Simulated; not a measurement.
**Al: stress in a strained cell**

Al is deformed so: zz strain of -3 %. What stress and forces result, by LAPW, PAW and all-electron datasets made for the crystal?

Computed with an electronic-structure code (DFT PBE, scalar-relativistic, unless a step's input says otherwise).

## Step 1: The starting structure

The structure is cubic, space group Fm-3m (No. 225). The conventional cell has a = 4.048 Å, b = 4.048 Å, c = 4.048 Å, α = 90.00°, β = 90.00°, γ = 90.00°. Al (site symmetry m-3m) is surrounded by 12 Al at 2.86 Å.

As a file:

```
Al
1.0
     0.00000    2.02398    2.02398
     2.02398    0.00000    2.02398
     2.02398    2.02398    0.00000
Al
1
Direct
  0.00000 0.00000 0.00000
```

## Step 2: The deformed structure

Space group Fm-3m before, I4/mmm after.

## Step 3: LAPW, all electrons

Input file input.yaml:

```yaml
crystal:
  lattice:
    - [0.0, 2.02398, 1.9632606]
    - [2.02398, 0.0, 1.9632606]
    - [2.02398, 2.02398, 0.0]
  atoms:
    - { symbol: Al, position: [0.0, 0.0, 0.0] }
kpoints:
  mp_grid: { grid: [14, 14, 14] }
  band_path:
    path:
      - [0.0, 0.0, 0.0]
      - [0.0, 0.5, 0.5]
      - [0.25, 0.75, 0.5]
      - [0.0, 0.5, 0.0]
      - [0.0, 0.0, 0.0]
      - [0.5, 0.5, 0.0]
      - [0.3828515251, 0.6171484749, 0.0]
      - [-0.3828515251, 0.3828515251, 0.0]
      - [0.0, 0.0, 0.0]
    npoints: 5
scf:
  occupations: { method: fermi_dirac, width: 0.05 }
hamiltonian:
  xc: pbe
  pseudopotentials: { kind: all_electron, lapw: { basis_error: 0.001 } }
output:
  forces: true
  stress: true
  eigenvalues: true
```

Started as:

```console
$ dft run input.yaml --threads 1 --pin off --max-ram 3072MiB --backend cpu --events-out ev --progress --plain --runs-dir out
```

What it wrote, shortened:

```text
LAPW: plane waves up to 5.995 Å⁻¹, error target 1.0e-3 eV per atom; small_component_spin mean_spin; Al in spheres of 1.410 Å, 11 of its electrons in bands, Dirac shells []
[...]
Pseudopotentials: kind: all_electron
Pseudopotential: Al, LAPW, valence charge 11, Koelling and Harmon's equation, gaussian nucleus
Functional definition: PBE
[...]
Crystal: 1 atoms, lattice volume = 16.085 Å³
Basis set: ecut = 136.91386337595537 eV, 59 PW (Γ), exchange–correlation at level 2
Bands: 10, of which v1, the nominal top of the filled ones, is band 6 counted from 1 (5 counted from 0)
Symmetry: 16 space group operations
Space group: I4/mmm (ITA 139), of the structure as read, at distance tolerance 2.5e-5 Å
k-points: 244 of 2744
[...]
SCF iter   1: F=—  HF=-6607.539077 eV  |F-HF|=—  |Δ(HF+E_count)|=         —  Δρ=1.16e-2  dr2=1.19e-2  ethr=1.08e-4  ⟨swp⟩=3.3  Hψ=18765  notcnv=0
[...]
SCF iter   5: F=-6607.513802 eV  HF=-6607.513802 eV  |F-HF|=1.94e-9  |Δ(HF+E_count)|=   2.08e-9  Δρ=3.02e-6  dr2=9.31e-10  ethr=7.99e-9  ⟨swp⟩=2.0  Hψ=6720  notcnv=0
[...]
NSCF: frozen V_eff on 41 k-points
SCF converged after 5 iterations
Free energy (F): -6607.513802 eV
[...]
E sigma→0 (E₀):  -6607.511587 eV
Entropy (-TS):   -0.004430 eV (-4.430 meV/atom)
Fermi energy:    10.132137 eV
[...]
--- Forces (eV/Å), atoms counted from 1 ---
  atom   1  Al    -0.00000000     0.00000000     0.00000000
[...]
--- Stress (GPa, compression-positive) ---
        1.503988      -0.000000       0.000000
       -0.000000       1.503988       0.000000
        0.000000       0.000000       2.854827
  P = ⅓ Tr σ = 1.9543 GPa (19.543 kbar)
--- Band table (eV; the first three rows and the last of 244) ---
  k-point 0: bands = ["-93.2708", "-54.7213", "-54.7213", "-54.7202", "-1.1769", "22.7874", "22.7874", "23.1191", "24.5197", "24.6228"]
[...]
```

Run time: 5.2 s. Hardware: 1 thread of Intel Xeon Platinum 8488C (Sapphire Rapids), shared host; peak memory 0.28 GiB.

Read from it: pressure 1.95 GPa; no gap.

## Step 4: PAW on the default files

Input file input.yaml:

```yaml
crystal:
  lattice:
    - [0.0, 2.02398, 1.9632606]
    - [2.02398, 0.0, 1.9632606]
    - [2.02398, 2.02398, 0.0]
  atoms:
    - { symbol: Al, position: [0.0, 0.0, 0.0] }
kpoints:
  mp_grid: { grid: [14, 14, 14] }
scf:
  occupations: { method: fermi_dirac, width: 0.05 }
hamiltonian:
  xc: pbe
  pseudopotentials: { kind: paw }
output:
  forces: true
  stress: true
  eigenvalues: true
  efg: { contact_densities: true }
  write_density: true
  write_potential: true
  elf: true
  volumetric_format: npy
```

Started as:

```console
$ dft run input.yaml --threads 1 --pin off --max-ram 3072MiB --backend cpu --events-out ev --progress --plain --runs-dir out
```

What it wrote, shortened:

```text
[...]
Pseudopotentials: kind: paw
Pseudopotential: Al, paw, valence charge 3, recommended cutoff 420 eV (normal)
Functional definition: PBE
[...]
Crystal: 1 atoms, lattice volume = 16.085 Å³
Basis set: ecut = 420 eV, 323 PW (Γ), exchange–correlation on 40×40×40 points (8 copies of the dense FFT grid, shifted against one another)
Bands: 6, of which v1, the nominal top of the filled ones, is band 2 counted from 1 (1 counted from 0)
Symmetry: 16 space group operations
Space group: I4/mmm (ITA 139), of the structure as read, at distance tolerance 2.5e-5 Å
k-points: 244 of 2744
[...]
SCF iter   1: F=—  HF=-537.492813 eV  |F-HF|=—  |Δ(HF+E_count)|=         —  Δρ=5.22e-4  dr2=1.45e-5  ethr=1.77e-3  ⟨swp⟩=4.8  Hψ=12740  notcnv=0
[...]
SCF iter   6: F=-537.492867 eV  HF=-537.492867 eV  |F-HF|=2.39e-12  |Δ(HF+E_count)|=  3.79e-11  Δρ=2.14e-7  dr2=8.31e-12  ethr=5.57e-12  ⟨swp⟩=3.9  Hψ=5361  notcnv=0
[...]
SCF converged after 6 iterations
Free energy (F): -537.492867 eV
[...]
E sigma→0 (E₀):  -537.490650 eV
Entropy (-TS):   -0.004435 eV (-4.435 meV/atom)
Fermi energy:    8.207939 eV
[...]
--- Forces (eV/Å), atoms counted from 1 ---
  atom   1  Al     0.00000000    -0.00000000     0.00000000
[...]
--- Stress (GPa, compression-positive) ---
        1.509723      -0.000000       0.000000
       -0.000000       1.509723       0.000000
        0.000000       0.000000       2.870767
  P = ⅓ Tr σ = 1.9634 GPa (19.634 kbar)
--- PAW observables at the nuclei: V_zz in 10²¹ V/m², potentials from the cell's mean, atoms counted from 1 ---
  atom   1  Al V_zz =    -0.107907   η = 0.0000   by run symmetry: allowed
            electrostatic potential = -1229.862804 V   contact ρ = 10086.542866 e/Å³
--- Band table (eV; the first three rows and the last of 244) ---
  k-point 0: bands = ["-3.0921", "20.7741", "20.7741", "21.1066", "22.6028", "22.7054"]
[...]
```

Run time: 2.2 s. Hardware: 1 thread of Intel Xeon Platinum 8488C (Sapphire Rapids), shared host; peak memory 0.35 GiB.

Result: pressure 1.96 GPa; no gap; Vzz Al -0.11 (η = 0.00) (10²¹ V/m²).

The fields are shown in the conventional cell of this run's space group, carried over from its grid by interpolation.

Density in a lattice plane of the grid's cell (edges 2.86 and 3.93 Å, at 0.000 of the third edge), which holds Al.

Ten even steps from '0' (0.06 e/Å³) to '9' (0.22 e/Å³):
```
001358999899985310
112579999899997521
446799998889999764
778999998889999987
889999888888899998
777788888888888777
556677788888777665
445566788888766554
334456788888765443
334456788888765443
334456788888765443
445566788888766554
556677788888777665
777788888888888777
889999888888899998
778999998889999987
446799998889999764
112579999899997521
001358999899985310
000258999899985200
```
Columns run along the first of these edges and rows up along the second, over one cell in 18 and 20 even steps from the bottom left corner. Atoms in the plane (fractional): Al at (0.00, 0.00).

ELF in the same plane.

Ten even steps from ' ' (0.02) to '@' (0.64):
```
--..    --**@@@@@@@@@@@@@@**--    ..
      ::++%%@@@@@@@@@@@@@@%%++::    
....--++%%@@@@@@@@@@@@@@@@@@%%++--..
++++##%%@@@@@@@@@@@@@@@@@@@@@@%%##++
####%%@@@@@@@@@@@@@@@@@@@@@@@@@@%%##
######%%%%%%%%@@@@@@@@@@%%%%%%%%####
++++****####%%%%@@@@@@%%%%####****++
====++++**##%%%%@@@@@@%%%%##**++++==
----====++**##%%@@@@@@%%##**++====--
------==++**##%%@@@@@@%%##**++==----
----====++**##%%@@@@@@%%##**++====--
====++++**##%%%%@@@@@@%%%%##**++++==
++++****####%%%%@@@@@@%%%%####****++
######%%%%%%%%@@@@@@@@@@%%%%%%%%####
####%%@@@@@@@@@@@@@@@@@@@@@@@@@@%%##
++++##%%@@@@@@@@@@@@@@@@@@@@@@%%##++
....--++%%@@@@@@@@@@@@@@@@@@%%++--..
      ::++%%@@@@@@@@@@@@@@%%++::    
--..    --**@@@@@@@@@@@@@@**--    ..
----    ::**%%@@@@@@@@@@%%**::    --
```
Columns run along the first of these edges and rows up along the second, over one cell in 18 and 20 even steps from the bottom left corner. Atoms in the plane (fractional): Al at (0.00, 0.00).

Both are smooth fields of the valence electrons: close to the nuclei they are not physical.

The highest ELF values outside the cores: 0.64 beside Al, off the lines to its neighbours, 1.1 Å from Al.

## Step 5: Datasets made for this crystal

Edit input.yaml of step 4 so:

```diff
@@ -13,3 +13,3 @@
   xc: pbe
-  pseudopotentials: { kind: paw }
+  pseudopotentials: { kind: all_electron, datasets: crystal }
 output:
@@ -19,5 +19 @@
   efg: { contact_densities: true }
-  write_density: true
-  write_potential: true
-  elf: true
-  volumetric_format: npy
```

Started as:

```console
$ dft run input.yaml --threads 1 --pin off --max-ram 3072MiB --backend cpu --events-out ev --progress --plain --runs-dir out
```

What it wrote, shortened:

```text
[...]
Pseudopotentials: kind: all_electron
Pseudopotential: Al, paw, valence charge 11, recommended cutoff 140 eV (normal), Koelling and Harmon's equation, gaussian nucleus
Functional definition: PBE
[...]
Crystal: 1 atoms, lattice volume = 16.085 Å³
Basis set: ecut = 140 eV, 59 PW (Γ), exchange–correlation on 30×30×30 points (8 copies of the dense FFT grid, shifted against one another)
Bands: 6, of which v1, the nominal top of the filled ones, is band 2 counted from 1 (1 counted from 0)
Symmetry: 16 space group operations
Space group: I4/mmm (ITA 139), of the structure as read, at distance tolerance 2.5e-5 Å
k-points: 244 of 2744
[...]
SCF iter   1: F=—  HF=-6607.470577 eV  |F-HF|=—  |Δ(HF+E_count)|=         —  Δρ=2.09e-2  dr2=6.32e-2  ethr=1.79e-3  ⟨swp⟩=2.7  Hψ=8932  notcnv=0
[...]
Fermi energy:    10.132089 eV
[...]
  The terms above E_closure are by the made datasets' own strengths, without shells solved beside the bands.
--- Forces (eV/Å), atoms counted from 1 ---
  atom   1  Al     0.00000000    -0.00000000     0.00000000
[...]
--- Stress (GPa, compression-positive) ---
        1.499559      -0.000000       0.000000
       -0.000000       1.499559       0.000000
        0.000000       0.000000       2.850411
  P = ⅓ Tr σ = 1.9498 GPa (19.498 kbar)
  It holds what live shells' own plane waves past their cutoff add
--- PAW observables at the nuclei: V_zz in 10²¹ V/m², potentials from the cell's mean, atoms counted from 1 ---
  atom   1  Al V_zz =    -0.108341   η = 0.0000   by run symmetry: allowed
            electrostatic potential = -1229.748034 V   contact ρ = 10092.682157 e/Å³
--- Band table (eV; the first three rows and the last of 244) ---
  k-point 0: bands = ["-1.1769", "22.7875", "22.7875", "23.1192"]
[...]
```

Wall time 4.5 s (1 thread of Intel Xeon Platinum 8488C (Sapphire Rapids), shared host); peak memory 0.33 GiB.

Result: pressure 1.95 GPa; no gap; Vzz Al -0.11 (η = 0.00) (10²¹ V/m²).

## Step 6: Side by side

Stress (GPa, compression positive):

```
          method    xx    yy    zz    yz    xz    xy
            LAPW  1.50  1.50  2.85  0.00  0.00  0.00
             PAW  1.51  1.51  2.87  0.00  0.00  0.00
crystal datasets  1.50  1.50  2.85  0.00  0.00  0.00
```

```
          method  pressure (GPa)  Vzz Al (10²¹ V/m²)  SCF cycles, all passes
            LAPW            1.95                   –                       5
             PAW            1.96               -0.11                       6
crystal datasets            1.95               -0.11                       6
```

## Step 7: Summary of results

| quantity | value |
| --- | --- |
| pressure | LAPW 1.95, PAW 1.96, crystal datasets 1.95 GPa |
| largest shear or deviatoric stress (LAPW) | 0.90 GPa |

What this shows: The largest part of the stress beyond the pressure is 0.90 GPa in size, in the zz component. No run of the undeformed cell stands beside it, so the pressure holds what the given cell had before the change. PAW: stress within 0.02 GPa of LAPW. Crystal datasets: stress within 0.01 GPa of LAPW.
